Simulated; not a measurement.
# W: energy and stress against strain

This session takes W and sets out to strain the cell along the Voigt pattern (0, 1, 0, 0, 0, 0).

Computed with an electronic-structure code (DFT PBEsol, scalar-relativistic, plane waves, PAW, unless a step's input says otherwise).

## 1. The system as given

It takes space group Fm-3m (No. 225, cubic). Conventional cell: a = 4.060 Å, b = 4.060 Å, c = 4.060 Å, α = 90.00°, β = 90.00°, γ = 90.00°. Around W (site symmetry m-3m) lie 12 W at 2.87 Å.

As a file:

```
CELL_PARAMETERS angstrom
0.00000 2.03000 2.03000
2.03000 0.00000 2.03000
2.03000 2.03000 0.00000
ATOMIC_POSITIONS crystal
W 0.00000 0.00000 0.00000
```

The cell is taken as given, not relaxed at this level.

## 2. Zero of energy

The reference gives a free energy of -10256.0449 eV, pressure -12.59 GPa, largest force 0.000 eV/Å and gap on the mesh none (metal). It was computed beforehand with the settings of the runs below.

## 3. The scan: energy and stress against strain

The cell is strained by ε times the Voigt pattern (0, 1, 0, 0, 0, 0) (xx, yy, zz, yz, xz, xy; engineering shear), with fractional coordinates fixed (clamped ions). The stress on the pattern is the sum of the stress components weighted by it, tension positive.

## 4. Point ε = -0.1500

The input, input.yaml:

```yaml
crystal:
  lattice:
    - [0.0, 1.7255, 2.03]
    - [2.03, 0.0, 2.03]
    - [2.03, 1.7255, 0.0]
  atoms:
    - { symbol: W, position: [0.0, 0.0, 0.0] }
basis:
  ecutwfc: 420
kpoints:
  mp_grid: { grid: [20, 20, 20] }
hamiltonian:
  xc: pbesol
scf:
  occupations: { method: gaussian, width: 0.15 }
output:
  forces: true
  stress: true
  eigenvalues: true
```

Run with:

```console
$ dft run input.yaml --threads 1 --pin off --max-ram 2560MiB --backend cpu --events-out ev --progress --plain --runs-dir out
```

The program printed:

```text
Warning: RAYON_NUM_THREADS=1 ignored (pool sized by the plan → 1); use --threads N
Engine: dft, x86_64-unknown-linux-gnu
Pseudopotentials: kind: paw
Pseudopotential: W, paw, valence charge 14, recommended cutoff 420 eV (normal), W.paw
Functional definition: PBEsol
  exchange = pbesol_x
  correlation = pbesol_c
Crystal: 1 atoms, lattice volume = 14.221 Å³
Basis set: ecut = 420 eV, 289 PW (Γ), exchange–correlation on 36×40×36 points (8 copies of the dense FFT grid, shifted against one another)
Bands: 11, of which v1, the nominal top of the filled ones, is band 7 counted from 1 (6 counted from 0)
Symmetry: 16 space group operations
Space group: I4/mmm (ITA 139), of the structure as read, at distance tolerance 2.4e-5 Å
k-points: 641 of 8000
Non-local potential: W, projectors of the file, l = 0: 3, l = 1: 2, l = 2: 2, l = 3: 1
PAW form: soft (Blöchl's): semilocal exchange-correlation on the pseudo side does not see the compensation charge
PAW frozen core: W, regenerated for the run's functional, and the local potential with it (the file was generated under x = pbe(κ = 0.804, μ = 0.2195149727645171), c = pbe(β = 0.06672455060314922))
PAW one-centre angular grid: W, 590 points (default); XC on 64 Gauss nodes
Initial density: superposition of atomic densities (neutral atoms: chi_scale 0, normalization atom), corrected by the library's trained network
Initial wavefunctions: pseudopotential atomic-orbital guess
Functional: x = pbesol(κ = 0.804, μ = 0.12345679012345678), c = pbesol(β = 0.046)
SCF iter   1: F=—  HF=-10256.094209 eV  |F-HF|=—  |Δ(HF+E_count)|=         —  Δρ=4.62e-3  dr2=1.50e-3  ethr=1.77e-3  ⟨swp⟩=5.0  Hψ=37822  notcnv=0
preconditioner: auto → none  [metal: Δε(μ)=0.014 eV  Ē_g=9.988 eV  σ=0.150 eV  W_gap=0.05  n_scr=0 (ndim 8)  ℏωp=24.1 eV  f_vac=0.000  D(μ)=0.68/eV (n_scr^D=8)]
SCF iter   2: F=—  HF=-10256.093479 eV  |F-HF|=—  |Δ(HF+E_count)|=   7.30e-4  Δρ=1.88e-3  dr2=1.91e-4  ethr=1.07e-5  ⟨swp⟩=1.7  Hψ=13107  notcnv=0
SCF iter   3: F=—  HF=-10256.093482 eV  |F-HF|=—  |Δ(HF+E_count)|=   3.37e-6  Δρ=3.23e-4  dr2=4.40e-6  ethr=1.37e-6  ⟨swp⟩=2.1  Hψ=11193  notcnv=0
SCF iter   4: F=—  HF=-10256.093484 eV  |F-HF|=—  |Δ(HF+E_count)|=   1.75e-6  Δρ=7.07e-5  dr2=2.23e-7  ethr=3.14e-8  ⟨swp⟩=2.6  Hψ=10744  notcnv=0
iter 5 did not close the SCF: its close was put off for the readings that it lacked (scf_convergence_deferred on its scf_iter line)
SCF iter   5: F=-10256.093484 eV  HF=-10256.093484 eV  |F-HF|=3.50e-9  |Δ(HF+E_count)|=   8.48e-8  Δρ=8.08e-6  dr2=6.53e-9  ethr=1.60e-9  ⟨swp⟩=2.5  Hψ=11593  notcnv=0
SCF iter   6: F=-10256.093484 eV  HF=-10256.093484 eV  |F-HF|=1.86e-10  |Δ(HF+E_count)|=   1.66e-9  Δρ=1.42e-6  dr2=2.22e-10  ethr=4.66e-11  ⟨swp⟩=2.0  Hψ=22782  notcnv=0
SCF 1 converged in 6 iterations: F = -10256.093484 eV  dr2 = 2.22e-10
SCF converged after 6 iterations
Free energy (F): -10256.093484 eV
Harris-Foulkes:  -10256.093484 eV  (|F-HF|=1.86e-10)
Internal energy: -10256.085808 eV  (E = F + TS)
E sigma→0 (E₀):  -10256.089646 eV
Entropy (-TS):   -0.007676 eV (-7.676 meV/atom)
Fermi energy:    25.302224 eV
--- Per-component energies (eV) ---
  E_band       = -43.559360
  E_kinetic    = 456.616834
  E_local      = -526.520613  (includes V_loc(G=0)·N_el)
  E_nonlocal   = 4.002709
  E_hartree    = 195.742468
  E_xc         = -267.316766
  E_vxc        = -241.361357  (∫ρ·V_xc dr)
  E_paw        = -8436.691282  (= ΣΔE_a)
  E_vpaw       = -127.782213  (= ΣTr[D̂ρ^β])
  E_aug_tail   = -0.000058  (compensation charges beyond the density's cutoff)
  E_ewald      = -1682.140893
  E_core_change = 0.221792  (= ΣΔE_core)
  E_smearing   = -0.007676  (= −TS)
  E_closure    = 0.000000  (closes the sum)
  Σ components = -10256.093484   (vs F -10256.093484, Δ=0.00e0)
--- Forces (eV/Å), atoms counted from 1 ---
  atom   1  W     -0.00000000     0.00000000    -0.00000000
  max |Σ_I F_I| component: 3.94e-31 eV/Å
--- Stress (GPa, compression-positive) ---
       56.664924      -0.000000       0.000000
        0.000000      16.395901       0.000000
        0.000000       0.000000      56.664924
  P = ⅓ Tr σ = 43.2419 GPa (432.419 kbar)
--- Band table (eV; the first three rows and the last of 641) ---
  k-point 0: bands = ["-48.5711", "-11.9761", "-11.9761", "-11.9541", "15.1300", "23.5256", "23.5256", "25.7879", "25.9197", "28.8942", "38.2898"]
  k-point 1: bands = ["-48.5660", "-12.0191", "-11.9871", "-11.9629", "15.2642", "23.5097", "23.5787", "25.7419", "25.9033", "28.8084", "38.5563"]
  k-point 2: bands = ["-48.5514", "-12.1621", "-12.0191", "-11.9685", "15.6517", "23.4374", "23.6915", "25.6624", "25.9139", "28.5929", "39.2610"]
  k-point 640: bands = ["-48.2273", "-13.5823", "-12.9517", "-12.9517", "18.3112", "18.9361", "30.8951", "31.4059", "31.7361", "31.7361", "36.2670"]
```

It took 14 s on 1 thread of Intel Xeon at 2.50GHz (Skylake/Cascade Lake), shared host; peak memory 0.4 GiB.

## 5. At ε = 0.1125

input.yaml, as its differences from that of step 4:

```diff
@@ -2,5 +2,5 @@
   lattice:
-    - [0.0, 1.7255, 2.03]
+    - [0.0, 2.258375, 2.03]
     - [2.03, 0.0, 2.03]
-    - [2.03, 1.7255, 0.0]
+    - [2.03, 2.258375, 0.0]
   atoms:
```

Run with:

```console
$ dft run input.yaml --threads 1 --pin off --max-ram 2560MiB --backend cpu --events-out ev --progress --plain --runs-dir out
```

The program printed:

```text
[... 28 lines left out ...]
SCF 1 converged in 6 iterations: F = -10255.828392 eV  dr2 = 4.76e-10
SCF converged after 6 iterations
Free energy (F): -10255.828392 eV
Harris-Foulkes:  -10255.828392 eV  (|F-HF|=2.76e-10)
Internal energy: -10255.816096 eV  (E = F + TS)
E sigma→0 (E₀):  -10255.822244 eV
Entropy (-TS):   -0.012297 eV (-12.297 meV/atom)
Fermi energy:    18.396141 eV
--- Per-component energies (eV) ---
  E_band       = -135.042413
  E_kinetic    = 443.325530
  E_local      = -713.783688  (includes V_loc(G=0)·N_el)
  E_nonlocal   = 2.819138
  E_hartree    = 247.084538
  E_xc         = -262.461367
  E_vxc        = -235.045475  (∫ρ·V_xc dr)
  E_paw        = -8435.529963  (= ΣΔE_a)
  E_vpaw       = -126.526451  (= ΣTr[D̂ρ^β])
  E_aug_tail   = -0.000064  (compensation charges beyond the density's cutoff)
  E_ewald      = -1537.492012
  E_core_change = 0.221792  (= ΣΔE_core)
  E_smearing   = -0.012297  (= −TS)
  E_closure    = 0.000000  (closes the sum)
  Σ components = -10255.828392   (vs F -10255.828392, Δ=0.00e0)
--- Forces (eV/Å), atoms counted from 1 ---
  atom   1  W      0.00000000     0.00000000    -0.00000000
  max |Σ_I F_I| component: 4.99e-31 eV/Å
--- Stress (GPa, compression-positive) ---
      -37.204674      -0.000000      -0.000000
        0.000000     -26.897442      -0.000000
       -0.000000      -0.000000     -37.204674
  P = ⅓ Tr σ = -33.7689 GPa (-337.689 kbar)
--- Band table (eV; the first three rows and the last of 641) ---
  k-point 0: bands = ["-55.6370", "-19.4795", "-19.3867", "-19.3867", "9.8861", "16.9623", "18.2655", "18.2655", "19.3352", "21.2112", "30.9961"]
  k-point 1: bands = ["-55.6355", "-19.4867", "-19.4029", "-19.3878", "9.9820", "16.9868", "18.2068", "18.3098", "19.3231", "21.1533", "31.1819"]
  k-point 2: bands = ["-55.6311", "-19.5153", "-19.4422", "-19.3911", "10.2629", "17.0353", "18.0517", "18.4340", "19.3223", "20.9999", "31.6896"]
  k-point 640: bands = ["-55.5771", "-20.1261", "-19.5752", "-19.5752", "13.3838", "14.5193", "19.5137", "22.5304", "22.9010", "22.9010", "27.5214"]
```

Run time: 15 s. Hardware: 1 thread of Intel Xeon at 2.50GHz (Skylake/Cascade Lake), shared host; peak memory 0.43 GiB.

## 6. Point ε = -0.0750

input.yaml, as its differences from that of step 5:

```diff
@@ -2,5 +2,5 @@
   lattice:
-    - [0.0, 2.258375, 2.03]
+    - [0.0, 1.87775, 2.03]
     - [2.03, 0.0, 2.03]
-    - [2.03, 2.258375, 0.0]
+    - [2.03, 1.87775, 0.0]
   atoms:
@@ -19 +19,5 @@
   eigenvalues: true
+  write_density: true
+  write_potential: true
+  elf: true
+  volumetric_format: npy
```

Run with:

```console
$ dft run input.yaml --threads 1 --pin off --max-ram 2560MiB --backend cpu --events-out ev --progress --plain --runs-dir out
```

The program printed:

```text
Warning: RAYON_NUM_THREADS=1 ignored (pool sized by the plan → 1); use --threads N
[... 6 set-up lines as earlier in the session ...]
Crystal: 1 atoms, lattice volume = 15.476 Å³
Basis set: ecut = 420 eV, 307 PW (Γ), exchange–correlation on 40×40×40 points (8 copies of the dense FFT grid, shifted against one another)
Bands: 11, of which v1, the nominal top of the filled ones, is band 7 counted from 1 (6 counted from 0)
[... 1 set-up line as earlier in the session ...]
Space group: I4/mmm (ITA 139), of the structure as read, at distance tolerance 2.5e-5 Å
k-points: 641 of 8000
[... 7 set-up lines as earlier in the session ...]
SCF iter   1: F=—  HF=-10256.126277 eV  |F-HF|=—  |Δ(HF+E_count)|=         —  Δρ=5.45e-3  dr2=2.60e-3  ethr=1.77e-3  ⟨swp⟩=5.0  Hψ=37912  notcnv=0
preconditioner: auto → none  [metal: Δε(μ)=0.001 eV  Ē_g=9.079 eV  σ=0.150 eV  W_gap=0.00  n_scr=0 (ndim 8)  ℏωp=23.1 eV  f_vac=0.000  D(μ)=0.94/eV (n_scr^D=12)]
SCF iter   2: F=—  HF=-10256.125168 eV  |F-HF|=—  |Δ(HF+E_count)|=   1.11e-3  Δρ=2.17e-3  dr2=2.99e-4  ethr=1.86e-5  ⟨swp⟩=1.3  Hψ=12491  notcnv=0
SCF iter   3: F=—  HF=-10256.125132 eV  |F-HF|=—  |Δ(HF+E_count)|=   3.54e-5  Δρ=3.64e-4  dr2=5.31e-6  ethr=2.14e-6  ⟨swp⟩=1.8  Hψ=8571  notcnv=0
SCF iter   4: F=—  HF=-10256.125132 eV  |F-HF|=—  |Δ(HF+E_count)|=   5.95e-7  Δρ=3.44e-5  dr2=1.33e-7  ethr=3.79e-8  ⟨swp⟩=2.2  Hψ=11441  notcnv=0
iter 5 did not close the SCF: its close was put off for the readings that it lacked (scf_convergence_deferred on its scf_iter line)
SCF iter   5: F=-10256.125132 eV  HF=-10256.125132 eV  |F-HF|=4.17e-9  |Δ(HF+E_count)|=   5.97e-8  Δρ=8.52e-6  dr2=6.61e-9  ethr=9.47e-10  ⟨swp⟩=2.0  Hψ=11113  notcnv=0
SCF iter   6: F=-10256.125132 eV  HF=-10256.125132 eV  |F-HF|=5.09e-11  |Δ(HF+E_count)|=   1.97e-9  Δρ=1.96e-6  dr2=2.21e-10  ethr=4.72e-11  ⟨swp⟩=5.2  Hψ=35691  notcnv=0
SCF 1 converged in 6 iterations: F = -10256.125132 eV  dr2 = 2.21e-10
SCF converged after 6 iterations
Free energy (F): -10256.125132 eV
Harris-Foulkes:  -10256.125132 eV  (|F-HF|=5.09e-11)
Internal energy: -10256.114475 eV  (E = F + TS)
E sigma→0 (E₀):  -10256.119803 eV
Entropy (-TS):   -0.010657 eV (-10.657 meV/atom)
Fermi energy:    22.741224 eV
--- Per-component energies (eV) ---
  E_band       = -73.954433
  E_kinetic    = 451.921772
  E_local      = -586.018421  (includes V_loc(G=0)·N_el)
  E_nonlocal   = 3.609663
  E_hartree    = 211.521389
  E_xc         = -265.658426
  E_vxc        = -239.214163  (∫ρ·V_xc dr)
  E_paw        = -8436.249201  (= ΣΔE_a)
  E_vpaw       = -127.296354  (= ΣTr[D̂ρ^β])
  E_aug_tail   = -0.000066  (compensation charges beyond the density's cutoff)
  E_ewald      = -1635.462977
  E_core_change = 0.221792  (= ΣΔE_core)
  E_smearing   = -0.010657  (= −TS)
  E_closure    = 0.000000  (closes the sum)
  Σ components = -10256.125132   (vs F -10256.125132, Δ=0.00e0)
--- Forces (eV/Å), atoms counted from 1 ---
  atom   1  W      0.00000000    -0.00000000     0.00000000
  max |Σ_I F_I| component: 1.97e-31 eV/Å
--- Stress (GPa, compression-positive) ---
       17.999189       0.000000       0.000000
        0.000000      -5.789373       0.000000
        0.000000       0.000000      17.999189
  P = ⅓ Tr σ = 10.0697 GPa (100.697 kbar)
--- Band table (eV; the first three rows and the last of 641) ---
  k-point 0: bands = ["-50.8941", "-14.4770", "-14.4770", "-14.4384", "13.2893", "21.6310", "21.6310", "22.6774", "24.4916", "25.9875", "35.5720"]
  k-point 1: bands = ["-50.8906", "-14.5063", "-14.4836", "-14.4493", "13.4085", "21.6010", "21.6851", "22.6673", "24.4571", "25.9173", "35.8112"]
  k-point 2: bands = ["-50.8807", "-14.6093", "-14.5025", "-14.4620", "13.7549", "21.4763", "21.8217", "22.6933", "24.3921", "25.7381", "36.4637"]
  k-point 640: bands = ["-50.6798", "-15.7501", "-15.1012", "-15.1012", "16.7039", "17.5196", "27.1356", "27.9591", "28.8629", "28.8629", "34.0330"]
```

It took 18 s on 1 thread of Intel Xeon at 2.50GHz (Skylake/Cascade Lake), shared host; peak memory 0.41 GiB.

Axes a, b and c in the maps are those of this run's conventional cell (a, b, c = 2.871, 2.871, 3.756 Å).

Density in a lattice plane of the grid's cell (edges 2.87 and 3.76 Å, at 0.000 of the third edge), which holds W.

Ten even steps from '0' (0.22 e/Å³) to '9' (5.29 e/Å³):
```
899852100000125899
998642000000024689
775421000000012457
332110000000001123
110000000000000001
000000000000000000
000000000000000000
000000000000000000
000000000000000000
000000000000000000
000000000000000000
000000000000000000
000000000000000000
000000000000000000
110000000000000001
332110000000001123
775421000000012457
998642000000024689
899852100000125899
689863100000136898
```
Columns run along the first of these edges and rows up along the second, over one cell in 18 and 20 even steps from the bottom left corner. Atoms in the plane (fractional): W at (0.00, 0.00).

ELF in the same plane.

Ten even steps from '0' (0.00) to '9' (0.70):
```
147996434443469973
789985334543358998
999864345664446899
776543457775434567
333334567876543333
122345677777654322
233456666666665433
445566665556666554
555555555555555555
555555554445555555
555555555555555555
445566665556666554
233456666666665433
122345677777654322
333334567876543333
776543457775434567
999864446654346899
789985334543358998
137996434443469974
015896433433469851
```
Columns run along the first of these edges and rows up along the second, over one cell in 18 and 20 even steps from the bottom left corner. Atoms in the plane (fractional): W at (0.00, 0.00).

Both are smooth fields of the valence electrons: close to the nuclei they are not physical.

Outside the cores ELF peaks at 0.56 between the atoms, 1.7 Å from W.

## 7. At ε = 0.0375

The input, input.yaml:

```yaml
crystal:
  lattice:
    - [0.0, 2.106125, 2.03]
    - [2.03, 0.0, 2.03]
    - [2.03, 2.106125, 0.0]
  atoms:
    - { symbol: W, position: [0.0, 0.0, 0.0] }
basis:
  ecutwfc: 420
kpoints:
  mp_grid: { grid: [20, 20, 20] }
hamiltonian:
  xc: pbesol
scf:
  occupations: { method: gaussian, width: 0.15 }
output:
  forces: true
  stress: true
  eigenvalues: true
```

Run with:

```console
$ dft run input.yaml --threads 1 --pin off --max-ram 2560MiB --backend cpu --events-out ev --progress --plain --runs-dir out
```

The program printed:

```text
[... 28 lines left out ...]
SCF 1 converged in 6 iterations: F = -10255.991712 eV  dr2 = 6.88e-11
SCF converged after 6 iterations
Free energy (F): -10255.991712 eV
Harris-Foulkes:  -10255.991712 eV  (|F-HF|=5.82e-11)
Internal energy: -10255.977150 eV  (E = F + TS)
E sigma→0 (E₀):  -10255.984431 eV
Entropy (-TS):   -0.014562 eV (-14.562 meV/atom)
Fermi energy:    19.816070 eV
--- Per-component energies (eV) ---
  E_band       = -112.778491
  E_kinetic    = 446.311647
  E_local      = -665.352930  (includes V_loc(G=0)·N_el)
  E_nonlocal   = 3.073080
  E_hartree    = 233.246105
  E_xc         = -263.595807
  E_vxc        = -236.527900  (∫ρ·V_xc dr)
  E_paw        = -8435.761942  (= ΣΔE_a)
  E_vpaw       = -126.774294  (= ΣTr[D̂ρ^β])
  E_aug_tail   = -0.000056  (compensation charges beyond the density's cutoff)
  E_ewald      = -1574.119038
  E_core_change = 0.221792  (= ΣΔE_core)
  E_smearing   = -0.014562  (= −TS)
  E_closure    = 0.000000  (closes the sum)
  Σ components = -10255.991712   (vs F -10255.991712, Δ=0.00e0)
--- Forces (eV/Å), atoms counted from 1 ---
  atom   1  W     -0.00000000    -0.00000000     0.00000000
  max |Σ_I F_I| component: 9.86e-32 eV/Å
--- Stress (GPa, compression-positive) ---
      -23.954324       0.000000       0.000000
        0.000000     -15.375558       0.000000
        0.000000       0.000000     -23.954324
  P = ⅓ Tr σ = -21.0947 GPa (-210.947 kbar)
--- Band table (eV; the first three rows and the last of 641) ---
  k-point 0: bands = ["-53.9009", "-17.6465", "-17.6133", "-17.6133", "11.0812", "18.9747", "19.4375", "19.4375", "21.7909", "22.4795", "32.5372"]
  k-point 1: bands = ["-53.8988", "-17.6597", "-17.6287", "-17.6159", "11.1847", "18.9812", "19.3995", "19.4866", "21.7565", "22.4284", "32.7426"]
  k-point 2: bands = ["-53.8930", "-17.7225", "-17.6485", "-17.6234", "11.4870", "18.9091", "19.3851", "19.6211", "21.6815", "22.2998", "33.3104"]
  k-point 640: bands = ["-53.7997", "-18.5260", "-17.9216", "-17.9216", "14.6282", "15.6562", "22.1108", "24.4425", "25.0837", "25.0837", "31.1358"]
```

Wall time 14 s (1 thread of Intel Xeon at 2.50GHz (Skylake/Cascade Lake), shared host); peak memory 0.42 GiB.

## 8. Point ε = 0.1500

input.yaml, as its differences from that of step 7:

```diff
@@ -2,5 +2,5 @@
   lattice:
-    - [0.0, 2.106125, 2.03]
+    - [0.0, 2.3345, 2.03]
     - [2.03, 0.0, 2.03]
-    - [2.03, 2.106125, 0.0]
+    - [2.03, 2.3345, 0.0]
   atoms:
```

Run with:

```console
$ dft run input.yaml --threads 1 --pin off --max-ram 2560MiB --backend cpu --events-out ev --progress --plain --runs-dir out
```

The program printed:

```text
Warning: RAYON_NUM_THREADS=1 ignored (pool sized by the plan → 1); use --threads N
[... 6 set-up lines as earlier in the session ...]
Crystal: 1 atoms, lattice volume = 19.240 Å³
Basis set: ecut = 420 eV, 371 PW (Γ), exchange–correlation on 48×40×48 points (8 copies of the dense FFT grid, shifted against one another)
Bands: 11, of which v1, the nominal top of the filled ones, is band 7 counted from 1 (6 counted from 0)
[... 1 set-up line as earlier in the session ...]
Space group: I4/mmm (ITA 139), of the structure as read, at distance tolerance 2.7e-5 Å
k-points: 641 of 8000
[... 7 set-up lines as earlier in the session ...]
SCF iter   1: F=—  HF=-10255.711431 eV  |F-HF|=—  |Δ(HF+E_count)|=         —  Δρ=4.58e-3  dr2=2.69e-3  ethr=1.77e-3  ⟨swp⟩=5.0  Hψ=38646  notcnv=0
preconditioner: auto → none  [metal: Δε(μ)=0.003 eV  Ē_g=7.217 eV  σ=0.150 eV  W_gap=0.01  n_scr=8 (ndim 8)  ℏωp=20.7 eV  f_vac=0.000  D(μ)=0.94/eV (n_scr^D=10)  sad-step TF]
SCF iter   2: F=—  HF=-10255.710693 eV  |F-HF|=—  |Δ(HF+E_count)|=   7.38e-4  Δρ=2.54e-3  dr2=8.56e-4  ethr=1.92e-5  ⟨swp⟩=1.3  Hψ=12613  notcnv=0
SCF iter   3: F=—  HF=-10255.710407 eV  |F-HF|=—  |Δ(HF+E_count)|=   2.86e-4  Δρ=2.20e-4  dr2=6.88e-6  ethr=6.11e-6  ⟨swp⟩=2.3  Hψ=9206  notcnv=0
SCF iter   4: F=—  HF=-10255.710405 eV  |F-HF|=—  |Δ(HF+E_count)|=   2.10e-6  Δρ=4.95e-5  dr2=3.25e-7  ethr=4.91e-8  ⟨swp⟩=2.3  Hψ=11096  notcnv=0
iter 5 did not close the SCF: its close was put off for the readings that it lacked (scf_convergence_deferred on its scf_iter line)
SCF iter   5: F=-10255.710405 eV  HF=-10255.710405 eV  |F-HF|=1.67e-9  |Δ(HF+E_count)|=   6.56e-8  Δρ=1.11e-5  dr2=1.51e-8  ethr=2.32e-9  ⟨swp⟩=2.5  Hψ=9447  notcnv=0
SCF iter   6: F=-10255.710405 eV  HF=-10255.710405 eV  |F-HF|=2.35e-10  |Δ(HF+E_count)|=   2.41e-9  Δρ=2.35e-6  dr2=5.03e-10  ethr=1.08e-10  ⟨swp⟩=1.8  Hψ=22513  notcnv=0
SCF 1 converged in 6 iterations: F = -10255.710405 eV  dr2 = 5.03e-10
SCF converged after 6 iterations
Free energy (F): -10255.710405 eV
Harris-Foulkes:  -10255.710405 eV  (|F-HF|=2.35e-10)
Internal energy: -10255.699630 eV  (E = F + TS)
E sigma→0 (E₀):  -10255.705018 eV
Entropy (-TS):   -0.010775 eV (-10.775 meV/atom)
Fermi energy:    17.756360 eV
--- Per-component energies (eV) ---
  E_band       = -145.170125
  E_kinetic    = 442.076966
  E_local      = -737.251035  (includes V_loc(G=0)·N_el)
  E_nonlocal   = 2.769942
  E_hartree    = 254.029677
  E_xc         = -261.954150
  E_vxc        = -234.383161  (∫ρ·V_xc dr)
  E_paw        = -8435.450115  (= ΣΔE_a)
  E_vpaw       = -126.441601  (= ΣTr[D̂ρ^β])
  E_aug_tail   = -0.000063  (compensation charges beyond the density's cutoff)
  E_ewald      = -1520.142644
  E_core_change = 0.221792  (= ΣΔE_core)
  E_smearing   = -0.010775  (= −TS)
  E_closure    = 0.000000  (closes the sum)
  Σ components = -10255.710405   (vs F -10255.710405, Δ=0.00e0)
--- Forces (eV/Å), atoms counted from 1 ---
  atom   1  W      0.00000000     0.00000000     0.00000000
  max |Σ_I F_I| component: 8.15e-31 eV/Å
--- Stress (GPa, compression-positive) ---
      -40.828569       0.000000      -0.000000
        0.000000     -33.119241      -0.000000
       -0.000000      -0.000000     -40.828569
  P = ⅓ Tr σ = -38.2588 GPa (-382.588 kbar)
--- Band table (eV; the first three rows and the last of 641) ---
  k-point 0: bands = ["-56.4264", "-20.3115", "-20.1857", "-20.1857", "9.3538", "16.0679", "17.7413", "17.7413", "18.2298", "20.6052", "30.3326"]
  k-point 1: bands = ["-56.4250", "-20.3172", "-20.2015", "-20.1863", "9.4466", "16.0973", "17.6738", "17.7831", "18.2288", "20.5447", "30.5088"]
  k-point 2: bands = ["-56.4212", "-20.3374", "-20.2437", "-20.1882", "9.7186", "16.1678", "17.4733", "17.9012", "18.2708", "20.3822", "30.9827"]
  k-point 640: bands = ["-56.3806", "-20.8606", "-20.3324", "-20.3324", "12.7907", "13.9787", "18.3972", "21.6821", "21.9090", "21.9090", "25.9295"]
```

Run time: 17 s. Hardware: 1 thread of Intel Xeon at 2.50GHz (Skylake/Cascade Lake), shared host; peak memory 0.43 GiB.

(Part 1 of 2 ends here.)
